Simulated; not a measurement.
# LiBe: energies, forces and stress near the listed structure

Aim: see how energy, forces, stress and gap of LiBe answer to moves of single atoms, further strains and shifts, distortions that keep the symmetry, other functionals. Nothing is relaxed unless a step says so.

Program: an electronic-structure code. Level of theory: DFT PBEsol, scalar-relativistic, plane waves, PAW. These are calculated values, not measurements.

1 further run of the same task is left out (it didn't finish).

## Step 1: The starting structure

The structure is monoclinic, space group P2_1/m (No. 11). Conventional cell: a = 2.296 Å, b = 3.613 Å, c = 5.528 Å, α = 90.00°, β = 94.17°, γ = 90.00°. Li (site symmetry m) has 4 Li at 2.30 to 2.67 Å and 5 Be at 2.33 to 2.65 Å as nearest neighbours. Be (site symmetry m) is surrounded by 6 Be at 2.28 to 2.32 Å and 5 Li at 2.33 to 2.65 Å.

As a file:

```xyz
4
Lattice="2.2960 0.0000 0.0000 0.0000 3.6128 0.0000 -0.4017 0.0000 5.5135" Properties=species:S:1:pos:R:3 pbc="T T T"
Li    1.6296    0.9032    0.8538
Li    0.2647    2.7096    4.6597
Be    1.5053    0.9032    3.1767
Be    0.3890    2.7096    2.3368
```

The structure comes from the Materials Project (structure only).

## Step 2: A single atom displaced

Against the listed cell: atom 2 (Li) moved by 0.04 Å.

input.yaml

```yaml
crystal:
  lattice:
    - [2.2959861536, 0.0, 0.0]
    - [0.0, 3.61277298, 0.0]
    - [-0.4017425219, 0.0, 5.5135259934]
  atoms:
    - { symbol: Li, position: [0.73684756, 0.25, 0.15485774] }
    - { symbol: Li, position: [0.2827518613, 0.75, 0.84514226] }
    - { symbol: Be, position: [0.75641808, 0.25, 0.57617164] }
    - { symbol: Be, position: [0.24358192, 0.75, 0.42382836] }
basis:
  ecutwfc: 420
kpoints:
  mp_grid: { grid: [18, 12, 8] }
hamiltonian:
  xc: pbesol
scf:
  occupations: { method: gaussian, width: 0.1 }
output:
  forces: true
  stress: true
  eigenvalues: true
```

Command:

```bash
$ dft run input.yaml --threads 1 --pin off --max-ram 1331MiB --backend cpu --events-out ev --progress --plain --runs-dir out
```

The program printed:

```text
Warning: RAYON_NUM_THREADS=1 ignored (pool sized by the plan → 1); use --threads N
Engine: dft, x86_64-unknown-linux-gnu
Pseudopotentials: kind: paw
Pseudopotential: Li, paw, valence charge 3, recommended cutoff 420 eV (normal), Li.paw
Pseudopotential: Be, paw, valence charge 2, recommended cutoff 420 eV (normal), Be.paw
Functional definition: PBEsol
  exchange = pbesol_x
  correlation = pbesol_c
Crystal: 4 atoms, lattice volume = 45.734 Å³
Basis set: ecut = 420 eV, 891 PW (Γ), exchange–correlation on 32×50×80 points (8 copies of the dense FFT grid, shifted against one another)
Bands: 9, of which v1, the nominal top of the filled ones, is band 5 counted from 1 (4 counted from 0)
Symmetry: 2 space group operations
Space group: Pm (ITA 6), of the structure as read, at distance tolerance 3.6e-5 Å
k-points: 518 of 1728 (time reversal used)
Non-local potential: Li, projectors of the file, l = 0: 3, l = 1: 2, l = 2: 1
Non-local potential: Be, projectors of the file, l = 0: 2, l = 1: 2, l = 2: 1
PAW form: soft (Blöchl's): semilocal exchange-correlation on the pseudo side does not see the compensation charge
PAW frozen core: Be, regenerated for the run's functional, and the local potential with it (the file was generated under x = pbe(κ = 0.804, μ = 0.2195149727645171), c = pbe(β = 0.06672455060314922))
PAW one-centre angular grid: Li, 110 points (default); XC on 64 Gauss nodes
PAW one-centre angular grid: Be, 110 points (default); XC on 64 Gauss nodes
Initial density: superposition of atomic densities (neutral atoms: chi_scale 0, normalization atom), corrected by the library's trained network
Initial wavefunctions: pseudopotential atomic-orbital guess
Functional: x = pbesol(κ = 0.804, μ = 0.12345679012345678), c = pbesol(β = 0.046)
SCF iter   1: F=—  HF=-586.027972 eV  |F-HF|=—  |Δ(HF+E_count)|=         —  Δρ=2.66e-3  dr2=6.32e-3  ethr=1.77e-3  ⟨swp⟩=5.0  Hψ=31933  notcnv=0
preconditioner: auto → none  [metal: Δε(μ)=0.012 eV  Ē_g=6.933 eV  σ=0.100 eV  W_gap=0.06  n_scr=8 (ndim 8)  ℏωp=13.4 eV  f_vac=0.000  D(μ)=0.76/eV (n_scr^D=2)  sad-step TF]
SCF iter   2: F=—  HF=-586.026128 eV  |F-HF|=—  |Δ(HF+E_count)|=   1.84e-3  Δρ=1.58e-3  dr2=2.46e-3  ethr=6.32e-5  ⟨swp⟩=1.0  Hψ=8807  notcnv=0
SCF iter   3: F=—  HF=-586.025367 eV  |F-HF|=—  |Δ(HF+E_count)|=   7.61e-4  Δρ=1.97e-4  dr2=7.81e-5  ethr=2.46e-5  ⟨swp⟩=2.3  Hψ=6173  notcnv=0
SCF iter   4: F=—  HF=-586.025324 eV  |F-HF|=—  |Δ(HF+E_count)|=   4.30e-5  Δρ=1.47e-4  dr2=6.37e-5  ethr=7.81e-7  ⟨swp⟩=2.2  Hψ=5801  notcnv=0
SCF iter   5: F=—  HF=-586.025312 eV  |F-HF|=—  |Δ(HF+E_count)|=   1.22e-5  Δρ=6.24e-5  dr2=1.12e-5  ethr=6.37e-7  ⟨swp⟩=1.0  Hψ=4541  notcnv=0
SCF iter   6: F=—  HF=-586.025309 eV  |F-HF|=—  |Δ(HF+E_count)|=   2.39e-6  Δρ=1.51e-5  dr2=6.59e-7  ethr=1.12e-7  ⟨swp⟩=1.1  Hψ=4661  notcnv=0
SCF iter   7: F=-586.025309 eV  HF=-586.025309 eV  |F-HF|=4.34e-9  |Δ(HF+E_count)|=   1.34e-7  Δρ=1.61e-6  dr2=5.51e-9  ethr=1.00e-9  ⟨swp⟩=3.5  Hψ=16735  notcnv=0
SCF 1 converged in 7 iterations: F = -586.025309 eV  dr2 = 5.51e-9
SCF converged after 7 iterations
Free energy (F): -586.025309 eV
Harris-Foulkes:  -586.025309 eV  (|F-HF|=4.34e-9)
Internal energy: -586.021599 eV  (E = F + TS)
E sigma→0 (E₀):  -586.023454 eV
Entropy (-TS):   -0.003711 eV (-0.928 meV/atom)
Fermi energy:    3.786314 eV
--- Per-component energies (eV) ---
  E_band       = -161.127142
  E_kinetic    = 82.562071
  E_local      = -238.227852  (includes V_loc(G=0)·N_el)
  E_nonlocal   = -57.164280
  E_hartree    = 72.319039
  E_xc         = -58.810228
  E_vxc        = -67.029688  (∫ρ·V_xc dr)
  E_paw        = -153.584073  (= ΣΔE_a)
  E_vpaw       = -25.905581  (= ΣTr[D̂ρ^β])
  E_aug_tail   = 0.000042  (compensation charges beyond the density's cutoff)
  E_ewald      = -233.135380
  E_core_change = 0.019063  (= ΣΔE_core)
  E_smearing   = -0.003711  (= −TS)
  E_closure    = -0.000000  (closes the sum)
  Σ components = -586.025309   (vs F -586.025309, Δ=0.00e0)
--- Forces (eV/Å), atoms counted from 1 ---
  atom   1  Li     0.00776618    -0.00000000     0.04436415
  atom   2  Li    -0.01699940     0.00000000    -0.04181232
  atom   3  Be     0.03014081     0.00000000    -0.04179632
  atom   4  Be    -0.02090759    -0.00000000     0.03924704
  max |Σ_I F_I| component: 2.54e-6 eV/Å
--- Stress (GPa, compression-positive) ---
       -0.852629       0.000000       0.192811
        0.000000      -0.355646       0.000000
        0.192811       0.000000      -0.740001
  P = ⅓ Tr σ = -0.6494 GPa (-6.494 kbar)
--- Band table (eV; the first three rows and the last of 518) ---
  k-point 0: bands = ["-41.6635", "-41.6175", "-3.6336", "0.8522", "1.7216", "3.1631", "8.2719", "9.5447", "9.8271"]
  k-point 1: bands = ["-41.6635", "-41.6176", "-3.6203", "0.4759", "2.2439", "3.1909", "8.1816", "8.6940", "10.1771"]
  k-point 2: bands = ["-41.6635", "-41.6176", "-3.5867", "-0.0006", "3.1556", "3.2621", "7.7707", "7.9349", "9.4657"]
  k-point 517: bands = ["-41.5269", "-41.5261", "2.3211", "2.3241", "5.8232", "5.8456", "6.7518", "6.7758", "8.3994"]
```

Wall time 36 s (1 thread of an x86-64 CPU, shared host); peak memory 0.59 GiB.

## Step 3: A change within the space group

Against the listed cell: strain xx, yy, zz, yz, xz, xy = -0.4, +5.7, -0.3, +0.0, +2.0, +0.0 %; atoms moved by 0.25 Å root mean square, at most 0.34 Å.

input.yaml

```yaml
crystal:
  lattice:
    - [2.2877665232, 0.0, 0.0469069971]
    - [0.0, 3.8173281861, 0.0]
    - [-0.2876629476, 0.0, 5.487785381]
  atoms:
    - { symbol: Li, position: [0.7304119182, 0.25, 0.1736376852] }
    - { symbol: Li, position: [0.2695880818, 0.75, 0.8263623148] }
    - { symbol: Be, position: [0.7300537077, 0.25, 0.6354081579] }
    - { symbol: Be, position: [0.2699462923, 0.75, 0.3645918421] }
basis:
  ecutwfc: 420
kpoints:
  mp_grid: { grid: [18, 12, 8] }
hamiltonian:
  xc: pbesol
scf:
  occupations: { method: gaussian, width: 0.1 }
output:
  forces: true
  stress: true
  eigenvalues: true
```

Command:

```bash
$ dft run input.yaml --threads 1 --pin off --max-ram 1331MiB --backend cpu --events-out ev --progress --plain --runs-dir out
```

The program printed:

```text
Warning: RAYON_NUM_THREADS=1 ignored (pool sized by the plan → 1); use --threads N
[... 7 set-up lines as earlier in the session ...]
Crystal: 4 atoms, lattice volume = 47.977 Å³
Basis set: ecut = 420 eV, 937 PW (Γ), exchange–correlation on 32×54×80 points (8 copies of the dense FFT grid, shifted against one another)
Bands: 9, of which v1, the nominal top of the filled ones, is band 5 counted from 1 (4 counted from 0)
Symmetry: 4 space group operations
Space group: P21/m (ITA 11), of the structure as read, at distance tolerance 3.6e-5 Å
k-points: 518 of 1728
[... 9 set-up lines as earlier in the session ...]
SCF iter   1: F=—  HF=-585.442869 eV  |F-HF|=—  |Δ(HF+E_count)|=         —  Δρ=2.10e-3  dr2=2.48e-3  ethr=1.77e-3  ⟨swp⟩=5.0  Hψ=31769  notcnv=0
preconditioner: auto → none  [metal: Δε(μ)=0.013 eV  Ē_g=6.479 eV  σ=0.100 eV  W_gap=0.07  n_scr=8 (ndim 8)  ℏωp=13.1 eV  f_vac=0.000  D(μ)=0.81/eV (n_scr^D=4)  sad-step TF]
SCF iter   2: F=—  HF=-585.441645 eV  |F-HF|=—  |Δ(HF+E_count)|=   1.22e-3  Δρ=1.18e-3  dr2=8.79e-4  ethr=2.48e-5  ⟨swp⟩=1.1  Hψ=8874  notcnv=0
SCF iter   3: F=—  HF=-585.441393 eV  |F-HF|=—  |Δ(HF+E_count)|=   2.52e-4  Δρ=1.97e-4  dr2=9.72e-5  ethr=8.79e-6  ⟨swp⟩=2.9  Hψ=7130  notcnv=0
SCF iter   4: F=—  HF=-585.441411 eV  |F-HF|=—  |Δ(HF+E_count)|=   1.86e-5  Δρ=1.02e-4  dr2=1.68e-5  ethr=9.72e-7  ⟨swp⟩=2.0  Hψ=5396  notcnv=0
SCF iter   5: F=—  HF=-585.441408 eV  |F-HF|=—  |Δ(HF+E_count)|=   3.08e-6  Δρ=3.91e-5  dr2=2.42e-6  ethr=1.68e-7  ⟨swp⟩=1.1  Hψ=4589  notcnv=0
SCF iter   6: F=-585.441408 eV  HF=-585.441408 eV  |F-HF|=5.63e-8  |Δ(HF+E_count)|=   4.88e-7  Δρ=7.75e-6  dr2=8.25e-8  ethr=1.00e-9  ⟨swp⟩=3.6  Hψ=17203  notcnv=0
SCF 1 converged in 6 iterations: F = -585.441408 eV  dr2 = 8.25e-8
SCF converged after 6 iterations
Free energy (F): -585.441408 eV
Harris-Foulkes:  -585.441408 eV  (|F-HF|=5.63e-8)
Internal energy: -585.437399 eV  (E = F + TS)
E sigma→0 (E₀):  -585.439404 eV
Entropy (-TS):   -0.004008 eV (-1.002 meV/atom)
Fermi energy:    3.467601 eV
--- Per-component energies (eV) ---
  E_band       = -162.556435
  E_kinetic    = 80.020393
  E_local      = -241.368469  (includes V_loc(G=0)·N_el)
  E_nonlocal   = -57.108038
  E_hartree    = 73.703463
  E_xc         = -57.750836
  E_vxc        = -65.679305  (∫ρ·V_xc dr)
  E_paw        = -153.502013  (= ΣΔE_a)
  E_vpaw       = -25.828499  (= ΣTr[D̂ρ^β])
  E_aug_tail   = 0.000036  (compensation charges beyond the density's cutoff)
  E_ewald      = -229.450998
  E_core_change = 0.019063  (= ΣΔE_core)
  E_smearing   = -0.004008  (= −TS)
  E_closure    = 0.000000  (closes the sum)
  Σ components = -585.441408   (vs F -585.441408, Δ=0.00e0)
--- Forces (eV/Å), atoms counted from 1 ---
  atom   1  Li     0.09246168     0.00000000    -0.46311216
  atom   2  Li    -0.09246168     0.00000000     0.46311216
  atom   3  Be     0.24701170     0.00000000    -1.32841975
  atom   4  Be    -0.24701170     0.00000000     1.32841975
  max |Σ_I F_I| component: 0.00e0 eV/Å
--- Stress (GPa, compression-positive) ---
       -0.082100       0.000000       0.212431
        0.000000       1.646909      -0.000000
        0.212431      -0.000000      -8.919257
  P = ⅓ Tr σ = -2.4515 GPa (-24.515 kbar)
--- Band table (eV; the first three rows and the last of 518) ---
  k-point 0: bands = ["-41.8260", "-41.8034", "-3.4536", "0.8711", "0.9694", "2.8413", "7.0757", "7.3220", "9.6699"]
  k-point 1: bands = ["-41.8259", "-41.8035", "-3.4282", "0.1542", "1.8286", "2.8919", "6.7211", "7.3032", "9.7776"]
  k-point 2: bands = ["-41.8259", "-41.8036", "-3.3618", "-0.4447", "2.8581", "3.0304", "6.0826", "7.1900", "8.5950"]
  k-point 517: bands = ["-41.6970", "-41.6970", "2.6437", "2.6437", "4.9521", "4.9521", "6.4561", "6.4561", "7.9355"]
```

Run time: 26 s. Hardware: 1 thread of an x86-64 CPU, shared host; peak memory 0.52 GiB.

## Step 4: A change within the space group

Against the listed cell: strain xx, yy, zz, yz, xz, xy = +2.5, +3.7, +5.8, +0.0, +2.0, +0.0 %; atoms moved by 0.15 Å root mean square, at most 0.16 Å.

input.yaml

```yaml
crystal:
  lattice:
    - [2.3533858074, 0.0, 0.0459197231]
    - [0.0, 3.748215839, 0.0]
    - [-0.3015155651, 0.0, 5.8278670078]
  atoms:
    - { symbol: Li, position: [0.7275588505, 0.25, 0.1826388093] }
    - { symbol: Li, position: [0.2724411495, 0.75, 0.8173611907] }
    - { symbol: Be, position: [0.7007198965, 0.25, 0.5627457261] }
    - { symbol: Be, position: [0.2992801035, 0.75, 0.4372542739] }
basis:
  ecutwfc: 420
kpoints:
  mp_grid: { grid: [18, 12, 8] }
hamiltonian:
  xc: pbesol
scf:
  occupations: { method: gaussian, width: 0.1 }
output:
  forces: true
  stress: true
  eigenvalues: true
```

Command:

```bash
$ dft run input.yaml --threads 1 --pin off --max-ram 1331MiB --backend cpu --events-out ev --progress --plain --runs-dir out
```

The program printed:

```text
Warning: RAYON_NUM_THREADS=1 ignored (pool sized by the plan → 1); use --threads N
[... 7 set-up lines as earlier in the session ...]
Crystal: 4 atoms, lattice volume = 51.459 Å³
Basis set: ecut = 420 eV, 997 PW (Γ), exchange–correlation on 32×54×80 points (8 copies of the dense FFT grid, shifted against one another)
Bands: 9, of which v1, the nominal top of the filled ones, is band 5 counted from 1 (4 counted from 0)
[... 1 set-up line as earlier in the session ...]
Space group: P21/m (ITA 11), of the structure as read, at distance tolerance 3.7e-5 Å
k-points: 518 of 1728
[... 9 set-up lines as earlier in the session ...]
SCF iter   1: F=—  HF=-585.789410 eV  |F-HF|=—  |Δ(HF+E_count)|=         —  Δρ=2.95e-3  dr2=1.90e-2  ethr=1.77e-3  ⟨swp⟩=5.0  Hψ=32353  notcnv=0
preconditioner: auto → none  [metal: Δε(μ)=0.005 eV  Ē_g=6.513 eV  σ=0.100 eV  W_gap=0.03  n_scr=8 (ndim 8)  ℏωp=12.7 eV  f_vac=0.000  D(μ)=1.24/eV (n_scr^D=8)  sad-step TF]
SCF iter   2: F=—  HF=-585.785804 eV  |F-HF|=—  |Δ(HF+E_count)|=   3.61e-3  Δρ=1.61e-3  dr2=6.01e-3  ethr=1.90e-4  ⟨swp⟩=1.0  Hψ=8806  notcnv=0
SCF iter   3: F=—  HF=-585.784418 eV  |F-HF|=—  |Δ(HF+E_count)|=   1.39e-3  Δρ=2.33e-4  dr2=1.60e-4  ethr=6.01e-5  ⟨swp⟩=1.8  Hψ=5256  notcnv=0
SCF iter   4: F=—  HF=-585.784389 eV  |F-HF|=—  |Δ(HF+E_count)|=   2.95e-5  Δρ=6.85e-5  dr2=1.36e-5  ethr=1.60e-6  ⟨swp⟩=1.8  Hψ=5196  notcnv=0
SCF iter   5: F=—  HF=-585.784394 eV  |F-HF|=—  |Δ(HF+E_count)|=   5.16e-6  Δρ=1.77e-5  dr2=3.87e-7  ethr=1.36e-7  ⟨swp⟩=1.1  Hψ=4715  notcnv=0
SCF iter   6: F=-585.784394 eV  HF=-585.784394 eV  |F-HF|=4.88e-9  |Δ(HF+E_count)|=   4.73e-8  Δρ=2.76e-6  dr2=8.34e-9  ethr=1.00e-9  ⟨swp⟩=4.9  Hψ=16120  notcnv=0
SCF 1 converged in 6 iterations: F = -585.784394 eV  dr2 = 8.34e-9
SCF converged after 6 iterations
Free energy (F): -585.784394 eV
Harris-Foulkes:  -585.784394 eV  (|F-HF|=4.88e-9)
Internal energy: -585.778314 eV  (E = F + TS)
E sigma→0 (E₀):  -585.781354 eV
Entropy (-TS):   -0.006080 eV (-1.520 meV/atom)
Fermi energy:    3.119382 eV
--- Per-component energies (eV) ---
  E_band       = -168.257301
  E_kinetic    = 80.772126
  E_local      = -257.703499  (includes V_loc(G=0)·N_el)
  E_nonlocal   = -57.324702
  E_hartree    = 78.887875
  E_xc         = -57.945360
  E_vxc        = -65.895453  (∫ρ·V_xc dr)
  E_paw        = -153.527675  (= ΣΔE_a)
  E_vpaw       = -25.881902  (= ΣTr[D̂ρ^β])
  E_aug_tail   = 0.000035  (compensation charges beyond the density's cutoff)
  E_ewald      = -218.956177
  E_core_change = 0.019063  (= ΣΔE_core)
  E_smearing   = -0.006080  (= −TS)
  E_closure    = 0.000000  (closes the sum)
  Σ components = -585.784394   (vs F -585.784394, Δ=0.00e0)
--- Forces (eV/Å), atoms counted from 1 ---
  atom   1  Li     0.16487014     0.00000000    -0.48176928
  atom   2  Li    -0.16487014    -0.00000000     0.48176928
  atom   3  Be     0.70714598    -0.00000000     0.31301850
  atom   4  Be    -0.70714598     0.00000000    -0.31301850
  max |Σ_I F_I| component: 1.11e-16 eV/Å
--- Stress (GPa, compression-positive) ---
       -4.937122       0.000000      -0.101702
        0.000000      -4.980240       0.000000
       -0.101702       0.000000       1.811807
  P = ⅓ Tr σ = -2.7019 GPa (-27.019 kbar)
--- Band table (eV; the first three rows and the last of 518) ---
  k-point 0: bands = ["-42.5069", "-42.4941", "-4.1316", "0.3814", "1.1304", "2.1508", "6.8890", "8.6589", "8.9839"]
  k-point 1: bands = ["-42.5069", "-42.4941", "-4.1214", "0.0432", "1.5921", "2.1663", "6.8442", "7.9726", "8.7870"]
  k-point 2: bands = ["-42.5069", "-42.4941", "-4.0961", "-0.3802", "2.2051", "2.3758", "6.6328", "7.3447", "8.0574"]
  k-point 517: bands = ["-42.4103", "-42.4103", "1.5507", "1.5507", "5.1706", "5.1706", "5.8312", "5.8312", "7.5511"]
```

Wall time 26 s (1 thread of an x86-64 CPU, shared host); peak memory 0.53 GiB.

## Step 5: A change within a subgroup

What differs from the listed cell: strain xx, yy, zz, yz, xz, xy = -1.6, -0.7, +0.4, +0.0, +1.0, +0.0 %; atoms moved by 0.10 Å root mean square, at most 0.13 Å.

input.yaml

```yaml
crystal:
  lattice:
    - [2.2600769302, 0.0, 0.0226613833]
    - [0.0, 3.5863274818, 0.0]
    - [-0.3410407673, 0.0, 5.5289684062]
  atoms:
    - { symbol: Li, position: [0.7897009342, 0.2392826743, 0.1558110264] }
    - { symbol: Li, position: [0.2102990658, 0.7392826743, 0.8441889736] }
    - { symbol: Be, position: [0.7456278431, 0.2607173257, 0.5833705719] }
    - { symbol: Be, position: [0.2543721569, 0.7607173257, 0.4166294281] }
basis:
  ecutwfc: 420
kpoints:
  mp_grid: { grid: [18, 12, 8] }
hamiltonian:
  xc: pbesol
scf:
  occupations: { method: gaussian, width: 0.1 }
output:
  forces: true
  stress: true
  eigenvalues: true
```

Command:

```bash
$ dft run input.yaml --threads 1 --pin off --max-ram 1331MiB --backend cpu --events-out ev --progress --plain --runs-dir out
```

The program printed:

```text
Warning: RAYON_NUM_THREADS=1 ignored (pool sized by the plan → 1); use --threads N
[... 7 set-up lines as earlier in the session ...]
Crystal: 4 atoms, lattice volume = 44.842 Å³
Basis set: ecut = 420 eV, 875 PW (Γ), exchange–correlation on 32×48×80 points (8 copies of the dense FFT grid, shifted against one another)
Bands: 9, of which v1, the nominal top of the filled ones, is band 5 counted from 1 (4 counted from 0)
[... 1 set-up line as earlier in the session ...]
Space group: P21 (ITA 4), of the structure as read, at distance tolerance 3.6e-5 Å
k-points: 518 of 1728 (time reversal used)
[... 9 set-up lines as earlier in the session ...]
SCF iter   1: F=—  HF=-585.993053 eV  |F-HF|=—  |Δ(HF+E_count)|=         —  Δρ=2.74e-3  dr2=5.51e-3  ethr=1.77e-3  ⟨swp⟩=5.0  Hψ=31879  notcnv=0
preconditioner: auto → none  [metal: Δε(μ)=0.004 eV  Ē_g=6.983 eV  σ=0.100 eV  W_gap=0.02  n_scr=8 (ndim 8)  ℏωp=13.6 eV  f_vac=0.000  D(μ)=0.82/eV (n_scr^D=4)  sad-step TF]
SCF iter   2: F=—  HF=-585.991290 eV  |F-HF|=—  |Δ(HF+E_count)|=   1.76e-3  Δρ=1.65e-3  dr2=2.20e-3  ethr=5.51e-5  ⟨swp⟩=1.0  Hψ=8806  notcnv=0
SCF iter   3: F=—  HF=-585.990560 eV  |F-HF|=—  |Δ(HF+E_count)|=   7.31e-4  Δρ=1.58e-4  dr2=3.76e-5  ethr=2.20e-5  ⟨swp⟩=2.3  Hψ=6795  notcnv=0
SCF iter   4: F=—  HF=-585.990578 eV  |F-HF|=—  |Δ(HF+E_count)|=   1.80e-5  Δρ=1.41e-4  dr2=5.77e-5  ethr=3.76e-7  ⟨swp⟩=2.2  Hψ=5930  notcnv=0
SCF iter   5: F=—  HF=-585.990565 eV  |F-HF|=—  |Δ(HF+E_count)|=   1.29e-5  Δρ=1.81e-5  dr2=1.77e-7  ethr=3.76e-7  ⟨swp⟩=1.9  Hψ=5333  notcnv=0
SCF iter   6: F=-585.990565 eV  HF=-585.990565 eV  |F-HF|=1.06e-10  |Δ(HF+E_count)|=   3.24e-9  Δρ=1.28e-6  dr2=5.11e-10  ethr=1.00e-9  ⟨swp⟩=5.0  Hψ=19124  notcnv=0
SCF 1 converged in 6 iterations: F = -585.990565 eV  dr2 = 5.11e-10
SCF converged after 6 iterations
Free energy (F): -585.990565 eV
Harris-Foulkes:  -585.990565 eV  (|F-HF|=1.06e-10)
Internal energy: -585.986521 eV  (E = F + TS)
E sigma→0 (E₀):  -585.988543 eV
Entropy (-TS):   -0.004044 eV (-1.011 meV/atom)
Fermi energy:    3.941627 eV
--- Per-component energies (eV) ---
  E_band       = -159.988663
  E_kinetic    = 83.037287
  E_local      = -236.418014  (includes V_loc(G=0)·N_el)
  E_nonlocal   = -57.063164
  E_hartree    = 71.837988
  E_xc         = -59.011286
  E_vxc        = -67.292148  (∫ρ·V_xc dr)
  E_paw        = -153.611782  (= ΣΔE_a)
  E_vpaw       = -25.928689  (= ΣTr[D̂ρ^β])
  E_aug_tail   = 0.000017  (compensation charges beyond the density's cutoff)
  E_ewald      = -234.776629
  E_core_change = 0.019063  (= ΣΔE_core)
  E_smearing   = -0.004044  (= −TS)
  E_closure    = 0.000000  (closes the sum)
  Σ components = -585.990565   (vs F -585.990565, Δ=0.00e0)
--- Forces (eV/Å), atoms counted from 1 ---
  atom   1  Li    -0.04159480     0.16864997     0.04349604
  atom   2  Li     0.04159480     0.16864997    -0.04349604
  atom   3  Be     0.03163785    -0.16864963    -0.33520334
  atom   4  Be    -0.03163785    -0.16864963     0.33520334
  max |Σ_I F_I| component: 6.70e-7 eV/Å
--- Stress (GPa, compression-positive) ---
        1.914786       0.000000       0.478729
        0.000000       1.079278      -0.000000
        0.478729      -0.000000      -2.296364
  P = ⅓ Tr σ = 0.2326 GPa (2.326 kbar)
--- Band table (eV; the first three rows and the last of 518) ---
  k-point 0: bands = ["-41.5485", "-41.5025", "-3.5573", "0.8928", "1.6954", "3.3659", "8.4433", "9.6482", "9.7943"]
  k-point 1: bands = ["-41.5485", "-41.5025", "-3.5442", "0.5040", "2.2304", "3.3963", "8.2748", "8.8282", "10.0609"]
  k-point 2: bands = ["-41.5484", "-41.5025", "-3.5112", "0.0257", "3.1374", "3.4842", "7.6968", "8.1092", "9.5116"]
  k-point 517: bands = ["-41.3948", "-41.3948", "2.5654", "2.5654", "5.8501", "5.8501", "7.1848", "7.1848", "8.5968"]
```

Run time: 37 s. Hardware: 1 thread of an x86-64 CPU, shared host; peak memory 0.58 GiB.

Sizes of the forces (eV/Å): Li1 0.18, Li2 0.18, Be3 0.38, Be4 0.38.

[end of part 1 of 2]
